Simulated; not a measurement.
# SiH3Br (singlet): wB97M-V, B2PLYP, RKS PBE0 over a scan of the distance Br1–H2 along a hydrogen transfer, cc-pVDZ, part 2 of 3

Gaussian basis; cc-pVDZ, all electrons in the functionals, frozen cores in the correlation of double hybrids and RPA. Earlier steps stand in the parts before.

## Step 10: wB97M-V, 2.182 Å

Contents of in.yaml:

```yaml
crystal:
  periodic: [false, false, false]
  atoms:
    - {symbol: Br, position_ang: [-1.013037, 0.015876, 0.000000]}
    - {symbol: H, position_ang: [1.168963, 0.015876, 0.000000]}
    - {symbol: Si, position_ang: [2.608963, 0.015876, 0.000000]}
    - {symbol: H, position_ang: [3.221143, -0.858408, 1.090012]}
    - {symbol: H, position_ang: [3.221143, -0.858408, -1.090012]}
basis:
  gaussian: {orbitals: cc-pVDZ}
magnetization: {spin_polarized: true, initial_magnetization: 0}
hamiltonian: {xc: {name: wB97M-V}}
output: {orbitals: {seedname: orbitals}}
```

Run with:

```sh
$ dft run in.yaml --threads 1 --pin off --events-out ev --progress --plain --max-ram 2393MiB
```

What it wrote (excerpt; [...] marks lines left out):

```text
Functional definition: wB97M-V
  name "wB97M-V"
  cite "Mardirossian & Head-Gordon, J. Chem. Phys. 144, 214110 (2016) doi:10.1063/1.4952647"
  cite "Becke, J. Chem. Phys. 107, 8554 (1997) doi:10.1063/1.475007"
  cite "Vydrov & Van Voorhis, J. Chem. Phys. 133, 244103 (2010) doi:10.1063/1.3521275"
  # Of w^i u^j: cxij and so on, Table III.
[...]
  gx(w, u) = 1 - cx + cx01*u + cx10*w
[...]
627 factors; integrals over basis functions are off by at most 1.3e-3 eV
173 factors; integrals over basis functions are off by at most 1.0e-5 eV
[...]
mean field -77963.94029731 eV, -2865.1219600693 hartree, gradient 1.8e-5 eV, S^2 0.823855; 6 other end points of the search recorded, 0 dependent functions left out
reference -77963.94033308 eV, -2865.1219613840 hartree; 26, 26 occupied and 34, 34 virtual orbitals, 627 factors
Total energy: -77963.94033308 eV, -2865.1219613840 hartree
```

It took 28 s on 1 thread of AMD EPYC 7R43, shared host; peak memory 0.3 GiB.

From the report: ⟨S²⟩ of the determinant 0.824 (pure singlet: 0.00). The determinant is far from a pure spin state, so its energy mixes those of several spin states (harmless only where they are near-degenerate, as at dissociation).

From 1.529 Å: +82.9 kJ/mol.

## Step 11: B2PLYP, 1.321 Å

Contents of in.yaml:

```yaml
crystal:
  periodic: [false, false, false]
  atoms:
    - {symbol: Br, position_ang: [-1.005220, 0.015876, 0.000000]}
    - {symbol: H, position_ang: [0.315780, 0.015876, 0.000000]}
    - {symbol: Si, position_ang: [2.616780, 0.015876, 0.000000]}
    - {symbol: H, position_ang: [3.228961, -0.858408, 1.090012]}
    - {symbol: H, position_ang: [3.228961, -0.858408, -1.090012]}
basis:
  gaussian: {orbitals: cc-pVDZ}
magnetization: {spin_polarized: true, initial_magnetization: 0}
hamiltonian: {xc: {name: B2PLYP}}
correlation: {electrons: outside_noble_gas}
```

Launched as before.

What it wrote (excerpt; [...] marks lines left out):

```text
Functional definition: B2PLYP
  name "B2PLYP"
  cite "Grimme, J. Chem. Phys. 124, 034108 (2006) doi:10.1063/1.2148954"
  cite "Becke, Phys. Rev. A 38, 3098 (1988) doi:10.1103/PhysRevA.38.3098"
  cite "Lee, Yang & Parr, Phys. Rev. B 37, 785 (1988) doi:10.1103/PhysRevB.37.785"
[...]
630 factors; integrals over basis functions are off by at most 1.2e-3 eV
[...]
mean field -77952.07173817 eV, -2864.6857985659 hartree, gradient 1.2e-6 eV, S^2 0.017557; 3 other end points of the search recorded, 0 dependent functions left out
19 core orbitals not correlated: weight in the atoms' cores, before any rotation towards them, 1.000 or more for the frozen orbitals, at most 0.000 for the correlated occupied ones
reference -77952.07188385 eV, -2864.6858039192 hartree; 7, 7 occupied and 34, 34 virtual orbitals, 630 factors
second order -7.33354648 eV of doubles, -0.00000000 eV of singles
Total energy: -77954.05194139 eV, -2864.7585696920 hartree
```

Run time: 7.5 s. Hardware: 1 thread of AMD EPYC 7R43, shared host.

From the report: ⟨S²⟩ of the determinant 0.018 (pure singlet: 0.00).

## Step 12: B2PLYP, 1.421 Å

Contents of in.yaml:

```yaml
crystal:
  periodic: [false, false, false]
  atoms:
    - {symbol: Br, position_ang: [-1.006124, 0.015876, 0.000000]}
    - {symbol: H, position_ang: [0.414476, 0.015876, 0.000000]}
    - {symbol: Si, position_ang: [2.615876, 0.015876, 0.000000]}
    - {symbol: H, position_ang: [3.228056, -0.858408, 1.090012]}
    - {symbol: H, position_ang: [3.228056, -0.858408, -1.090012]}
basis:
  gaussian: {orbitals: cc-pVDZ}
magnetization: {spin_polarized: true, initial_magnetization: 0}
hamiltonian: {xc: {name: B2PLYP}}
correlation: {electrons: outside_noble_gas}
```

Launched as before.

What it wrote (excerpt; [...] marks lines left out):

```text
Functional definition: B2PLYP
  name "B2PLYP"
  cite "Grimme, J. Chem. Phys. 124, 034108 (2006) doi:10.1063/1.2148954"
  cite "Becke, Phys. Rev. A 38, 3098 (1988) doi:10.1103/PhysRevA.38.3098"
  cite "Lee, Yang & Parr, Phys. Rev. B 37, 785 (1988) doi:10.1103/PhysRevB.37.785"
[...]
632 factors; integrals over basis functions are off by at most 1.3e-3 eV
[...]
mean field -77952.26193855 eV, -2864.6927883008 hartree, gradient 2.4e-6 eV, S^2 0.033044; 3 other end points of the search recorded, 0 dependent functions left out
19 core orbitals not correlated: weight in the atoms' cores, before any rotation towards them, 1.000 or more for the frozen orbitals, at most 0.000 for the correlated occupied ones
reference -77952.26208389 eV, -2864.6927936420 hartree; 7, 7 occupied and 34, 34 virtual orbitals, 632 factors
second order -7.40462802 eV of doubles, -0.00000000 eV of singles
Total energy: -77954.26133346 eV, -2864.7662647084 hartree
```

Wall time 6.5 s (1 thread of AMD EPYC 7R43, shared host).

From the report: ⟨S²⟩ of the determinant 0.033 (pure singlet: 0.00).

## Step 13: B2PLYP, 1.529 Å

Contents of in.yaml:

```yaml
crystal:
  periodic: [false, false, false]
  atoms:
    - {symbol: Br, position_ang: [-1.007108, 0.015876, 0.000000]}
    - {symbol: H, position_ang: [0.521892, 0.015876, 0.000000]}
    - {symbol: Si, position_ang: [2.614892, 0.015876, 0.000000]}
    - {symbol: H, position_ang: [3.227072, -0.858408, 1.090012]}
    - {symbol: H, position_ang: [3.227072, -0.858408, -1.090012]}
basis:
  gaussian: {orbitals: cc-pVDZ}
magnetization: {spin_polarized: true, initial_magnetization: 0}
hamiltonian: {xc: {name: B2PLYP}}
correlation: {electrons: outside_noble_gas}
```

Same command.

What it wrote (excerpt; [...] marks lines left out):

```text
Functional definition: B2PLYP
  name "B2PLYP"
  cite "Grimme, J. Chem. Phys. 124, 034108 (2006) doi:10.1063/1.2148954"
  cite "Becke, Phys. Rev. A 38, 3098 (1988) doi:10.1103/PhysRevA.38.3098"
  cite "Lee, Yang & Parr, Phys. Rev. B 37, 785 (1988) doi:10.1103/PhysRevB.37.785"
[...]
630 factors; integrals over basis functions are off by at most 1.5e-3 eV
[...]
mean field -77952.20444770 eV, -2864.6906755512 hartree, gradient 1.1e-6 eV, S^2 0.085032; 3 other end points of the search recorded, 0 dependent functions left out
19 core orbitals not correlated: weight in the atoms' cores, before any rotation towards them, 1.000 or more for the frozen orbitals, at most 0.000 for the correlated occupied ones
reference -77952.20459246 eV, -2864.6906808707 hartree; 7, 7 occupied and 34, 34 virtual orbitals, 630 factors
second order -7.46576197 eV of doubles, -0.00000000 eV of singles
Total energy: -77954.22034819 eV, -2864.7647585276 hartree
```

Run time: 6.5 s. Hardware: 1 thread of AMD EPYC 7R43, shared host.

From the report: ⟨S²⟩ of the determinant 0.085 (pure singlet: 0.00).

## Step 14: B2PLYP, 1.638 Å

Contents of in.yaml:

```yaml
crystal:
  periodic: [false, false, false]
  atoms:
    - {symbol: Br, position_ang: [-1.008098, 0.015876, 0.000000]}
    - {symbol: H, position_ang: [0.629902, 0.015876, 0.000000]}
    - {symbol: Si, position_ang: [2.613902, 0.015876, 0.000000]}
    - {symbol: H, position_ang: [3.226083, -0.858408, 1.090012]}
    - {symbol: H, position_ang: [3.226082, -0.858408, -1.090012]}
basis:
  gaussian: {orbitals: cc-pVDZ}
magnetization: {spin_polarized: true, initial_magnetization: 0}
hamiltonian: {xc: {name: B2PLYP}}
correlation: {electrons: outside_noble_gas}
```

Same command.

What it wrote (excerpt; [...] marks lines left out):

```text
Functional definition: B2PLYP
  name "B2PLYP"
  cite "Grimme, J. Chem. Phys. 124, 034108 (2006) doi:10.1063/1.2148954"
  cite "Becke, Phys. Rev. A 38, 3098 (1988) doi:10.1103/PhysRevA.38.3098"
  cite "Lee, Yang & Parr, Phys. Rev. B 37, 785 (1988) doi:10.1103/PhysRevB.37.785"
[...]
630 factors; integrals over basis functions are off by at most 1.8e-3 eV
[...]
mean field -77952.02929781 eV, -2864.6842389113 hartree, gradient 1.8e-6 eV, S^2 0.205579; 3 other end points of the search recorded, 0 dependent functions left out
19 core orbitals not correlated: weight in the atoms' cores, before any rotation towards them, 1.000 or more for the frozen orbitals, at most 0.000 for the correlated occupied ones
reference -77952.02944174 eV, -2864.6842442006 hartree; 7, 7 occupied and 34, 34 virtual orbitals, 630 factors
second order -7.46671603 eV of doubles, -0.00000000 eV of singles
Total energy: -77954.04545507 eV, -2864.7583313239 hartree
```

Wall time 4.8 s (1 thread of AMD EPYC 7R43, shared host).

From the report: ⟨S²⟩ of the determinant 0.206 (pure singlet: 0.00).

From 1.529 Å: +16.9 kJ/mol.

## Step 15: B2PLYP, 1.747 Å

Contents of in.yaml:

```yaml
crystal:
  periodic: [false, false, false]
  atoms:
    - {symbol: Br, position_ang: [-1.009087, 0.015876, 0.000000]}
    - {symbol: H, position_ang: [0.737913, 0.015876, 0.000000]}
    - {symbol: Si, position_ang: [2.612913, 0.015876, 0.000000]}
    - {symbol: H, position_ang: [3.225093, -0.858408, 1.090012]}
    - {symbol: H, position_ang: [3.225093, -0.858408, -1.090012]}
basis:
  gaussian: {orbitals: cc-pVDZ}
magnetization: {spin_polarized: true, initial_magnetization: 0}
hamiltonian: {xc: {name: B2PLYP}}
correlation: {electrons: outside_noble_gas}
```

The command is unchanged.

What it wrote (excerpt; [...] marks lines left out):

```text
Functional definition: B2PLYP
  name "B2PLYP"
  cite "Grimme, J. Chem. Phys. 124, 034108 (2006) doi:10.1063/1.2148954"
  cite "Becke, Phys. Rev. A 38, 3098 (1988) doi:10.1103/PhysRevA.38.3098"
  cite "Lee, Yang & Parr, Phys. Rev. B 37, 785 (1988) doi:10.1103/PhysRevB.37.785"
[...]
633 factors; integrals over basis functions are off by at most 1.4e-3 eV
[...]
mean field -77951.86214064 eV, -2864.6780959988 hartree, gradient 2.5e-6 eV, S^2 0.398830; 4 other end points of the search recorded, 0 dependent functions left out
19 core orbitals not correlated: weight in the atoms' cores, before any rotation towards them, 1.000 or more for the frozen orbitals, at most 0.000 for the correlated occupied ones
reference -77951.86228360 eV, -2864.6781012523 hartree; 7, 7 occupied and 34, 34 virtual orbitals, 633 factors
second order -7.35604352 eV of doubles, -0.00000000 eV of singles
Total energy: -77953.84841535 eV, -2864.7510902479 hartree
```

It took 6 s on 1 thread of AMD EPYC 7R43, shared host.

From the report: ⟨S²⟩ of the determinant 0.399 (pure singlet: 0.00).

From 1.529 Å: +35.9 kJ/mol.

## Step 16: B2PLYP, 1.856 Å

Contents of in.yaml:

```yaml
crystal:
  periodic: [false, false, false]
  atoms:
    - {symbol: Br, position_ang: [-1.010077, 0.015876, 0.000000]}
    - {symbol: H, position_ang: [0.845923, 0.015876, 0.000000]}
    - {symbol: Si, position_ang: [2.611923, 0.015876, 0.000000]}
    - {symbol: H, position_ang: [3.224103, -0.858408, 1.090012]}
    - {symbol: H, position_ang: [3.224103, -0.858408, -1.090012]}
basis:
  gaussian: {orbitals: cc-pVDZ}
magnetization: {spin_polarized: true, initial_magnetization: 0}
hamiltonian: {xc: {name: B2PLYP}}
correlation: {electrons: outside_noble_gas}
```

The command is unchanged.

What it wrote (excerpt; [...] marks lines left out):

```text
Functional definition: B2PLYP
  name "B2PLYP"
  cite "Grimme, J. Chem. Phys. 124, 034108 (2006) doi:10.1063/1.2148954"
  cite "Becke, Phys. Rev. A 38, 3098 (1988) doi:10.1103/PhysRevA.38.3098"
  cite "Lee, Yang & Parr, Phys. Rev. B 37, 785 (1988) doi:10.1103/PhysRevB.37.785"
[...]
631 factors; integrals over basis functions are off by at most 1.4e-3 eV
[...]
mean field -77951.78351354 eV, -2864.6752065059 hartree, gradient 1.9e-6 eV, S^2 0.595735; 7 other end points of the search recorded, 0 dependent functions left out
19 core orbitals not correlated: weight in the atoms' cores, before any rotation towards them, 1.000 or more for the frozen orbitals, at most 0.000 for the correlated occupied ones
reference -77951.78365599 eV, -2864.6752117410 hartree; 7, 7 occupied and 34, 34 virtual orbitals, 631 factors
second order -7.16303573 eV of doubles, -0.00000000 eV of singles
Total energy: -77953.71767564 eV, -2864.7462856521 hartree
```

Run time: 9.5 s. Hardware: 1 thread of AMD EPYC 7R43, shared host.

From the report: ⟨S²⟩ of the determinant 0.596 (pure singlet: 0.00). The determinant is far from a pure spin state, so its energy mixes those of several spin states (harmless only where they are near-degenerate, as at dissociation).

From 1.529 Å: +48.5 kJ/mol.

## Step 17: B2PLYP, 1.964 Å

Contents of in.yaml:

```yaml
crystal:
  periodic: [false, false, false]
  atoms:
    - {symbol: Br, position_ang: [-1.011058, 0.015876, 0.000000]}
    - {symbol: H, position_ang: [0.952942, 0.015876, 0.000000]}
    - {symbol: Si, position_ang: [2.610942, 0.015876, 0.000000]}
    - {symbol: H, position_ang: [3.223123, -0.858408, 1.090012]}
    - {symbol: H, position_ang: [3.223123, -0.858408, -1.090012]}
basis:
  gaussian: {orbitals: cc-pVDZ}
magnetization: {spin_polarized: true, initial_magnetization: 0}
hamiltonian: {xc: {name: B2PLYP}}
correlation: {electrons: outside_noble_gas}
```

Launched as before.

What it wrote (excerpt; [...] marks lines left out):

```text
Functional definition: B2PLYP
  name "B2PLYP"
  cite "Grimme, J. Chem. Phys. 124, 034108 (2006) doi:10.1063/1.2148954"
  cite "Becke, Phys. Rev. A 38, 3098 (1988) doi:10.1103/PhysRevA.38.3098"
  cite "Lee, Yang & Parr, Phys. Rev. B 37, 785 (1988) doi:10.1103/PhysRevB.37.785"
[...]
629 factors; integrals over basis functions are off by at most 1.2e-3 eV
[...]
mean field -77951.78971612 eV, -2864.6754344465 hartree, gradient 3.4e-6 eV, S^2 0.735088; 9 other end points of the search recorded, 0 dependent functions left out
19 core orbitals not correlated: weight in the atoms' cores, before any rotation towards them, 1.000 or more for the frozen orbitals, at most 0.000 for the correlated occupied ones
reference -77951.78985867 eV, -2864.6754396853 hartree; 7, 7 occupied and 34, 34 virtual orbitals, 629 factors
second order -6.97086819 eV of doubles, -0.00000000 eV of singles
Total energy: -77953.67199308 eV, -2864.7446068492 hartree
```

Wall time 10 s (1 thread of AMD EPYC 7R43, shared host).

From the report: ⟨S²⟩ of the determinant 0.735 (pure singlet: 0.00). The determinant is far from a pure spin state, so its energy mixes those of several spin states (harmless only where they are near-degenerate, as at dissociation).

From 1.529 Å: +52.9 kJ/mol.

## Step 18: B2PLYP, 2.073 Å

Contents of in.yaml:

```yaml
crystal:
  periodic: [false, false, false]
  atoms:
    - {symbol: Br, position_ang: [-1.012047, 0.015876, 0.000000]}
    - {symbol: H, position_ang: [1.060953, 0.015876, 0.000000]}
    - {symbol: Si, position_ang: [2.609953, 0.015876, 0.000000]}
    - {symbol: H, position_ang: [3.222133, -0.858408, 1.090012]}
    - {symbol: H, position_ang: [3.222133, -0.858408, -1.090012]}
basis:
  gaussian: {orbitals: cc-pVDZ}
magnetization: {spin_polarized: true, initial_magnetization: 0}
hamiltonian: {xc: {name: B2PLYP}}
correlation: {electrons: outside_noble_gas}
```

The command is unchanged.

What it wrote (excerpt; [...] marks lines left out):

```text
Functional definition: B2PLYP
  name "B2PLYP"
  cite "Grimme, J. Chem. Phys. 124, 034108 (2006) doi:10.1063/1.2148954"
  cite "Becke, Phys. Rev. A 38, 3098 (1988) doi:10.1103/PhysRevA.38.3098"
  cite "Lee, Yang & Parr, Phys. Rev. B 37, 785 (1988) doi:10.1103/PhysRevB.37.785"
[...]
627 factors; integrals over basis functions are off by at most 1.7e-3 eV
[...]
mean field -77951.80642439 eV, -2864.6760484642 hartree, gradient 4.2e-6 eV, S^2 0.822194; 9 other end points of the search recorded, 0 dependent functions left out
19 core orbitals not correlated: weight in the atoms' cores, before any rotation towards them, 1.000 or more for the frozen orbitals, at most 0.000 for the correlated occupied ones
reference -77951.80656726 eV, -2864.6760537147 hartree; 7, 7 occupied and 34, 34 virtual orbitals, 627 factors
second order -6.80849632 eV of doubles, -0.00000000 eV of singles
Total energy: -77953.64486127 eV, -2864.7436097734 hartree
```

Wall time 10 s (1 thread of AMD EPYC 7R43, shared host).

From the report: ⟨S²⟩ of the determinant 0.822 (pure singlet: 0.00). The determinant is far from a pure spin state, so its energy mixes those of several spin states (harmless only where they are near-degenerate, as at dissociation).

From 1.529 Å: +55.5 kJ/mol.

## Step 19: B2PLYP, 2.182 Å

Contents of in.yaml:

```yaml
crystal:
  periodic: [false, false, false]
  atoms:
    - {symbol: Br, position_ang: [-1.013037, 0.015876, 0.000000]}
    - {symbol: H, position_ang: [1.168963, 0.015876, 0.000000]}
    - {symbol: Si, position_ang: [2.608963, 0.015876, 0.000000]}
    - {symbol: H, position_ang: [3.221143, -0.858408, 1.090012]}
    - {symbol: H, position_ang: [3.221143, -0.858408, -1.090012]}
basis:
  gaussian: {orbitals: cc-pVDZ}
magnetization: {spin_polarized: true, initial_magnetization: 0}
hamiltonian: {xc: {name: B2PLYP}}
correlation: {electrons: outside_noble_gas}
```

The command is unchanged.

What it wrote (excerpt; [...] marks lines left out):

```text
Functional definition: B2PLYP
  name "B2PLYP"
  cite "Grimme, J. Chem. Phys. 124, 034108 (2006) doi:10.1063/1.2148954"
  cite "Becke, Phys. Rev. A 38, 3098 (1988) doi:10.1103/PhysRevA.38.3098"
  cite "Lee, Yang & Parr, Phys. Rev. B 37, 785 (1988) doi:10.1103/PhysRevB.37.785"
[...]
627 factors; integrals over basis functions are off by at most 1.3e-3 eV
[...]
mean field -77951.72653988 eV, -2864.6731127626 hartree, gradient 1.3e-6 eV, S^2 0.876045; 9 other end points of the search recorded, 0 dependent functions left out
19 core orbitals not correlated: weight in the atoms' cores, before any rotation towards them, 1.000 or more for the frozen orbitals, at most 0.000 for the correlated occupied ones
reference -77951.72668301 eV, -2864.6731180224 hartree; 7, 7 occupied and 34, 34 virtual orbitals, 627 factors
second order -6.68066527 eV of doubles, -0.00000000 eV of singles
Total energy: -77953.53046263 eV, -2864.7394057009 hartree
```

Wall time 9.5 s (1 thread of AMD EPYC 7R43, shared host).

From the report: ⟨S²⟩ of the determinant 0.876 (pure singlet: 0.00). The determinant is far from a pure spin state, so its energy mixes those of several spin states (harmless only where they are near-degenerate, as at dissociation).

From 1.529 Å: +66.6 kJ/mol.

(Part 2 of 3 ends here.)
